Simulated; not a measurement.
ZrNbN2, 4 atoms in the cell. Symmetry: R-3m, No. 166, trigonal system. The conventional cell has a = 3.223 Å, b = 3.223 Å, c = 15.518 Å, α = 90.00°, β = 90.00°, γ = 120.00°. Nb (site symmetry -3m) is surrounded by 6 N at 2.26 Å. Zr (site symmetry -3m) is surrounded by 6 N at 2.27 Å. N (site symmetry 3m) is surrounded by 3 Nb at 2.26 Å and 3 Zr at 2.27 Å. The cell comes from a database or a generator and needn't be the stable form of this composition.

| Item | Value |
| --- | --- |
| Program | unnamed code |
| Task | relaxation of cell and atoms |
| Functional | HSE06 |
| Potentials or basis | built-in PAW |
| Cutoff | 420 eV (not typed: the program's choice for these potentials) |
| k mesh | 6 × 6 × 6 |
| Occupations | fermi-dirac, width 0.05 eV |
| Spin | no spin polarisation |

Hardware: 1 × NVIDIA H100 80GB HBM3 with 2 threads of AMD EPYC 7R13 Processor (Zen 3), on a shared host.

Question: How long does it take, and how much memory?

Answer: Wall time 4.5 min on 1 × NVIDIA H100 80GB HBM3 with 2 threads of AMD EPYC 7R13 Processor (Zen 3), on a shared host, peak memory 3.4 GiB. Counts: scf iterations 125, plane waves 845, k points 32, bands 22, ion steps 8.
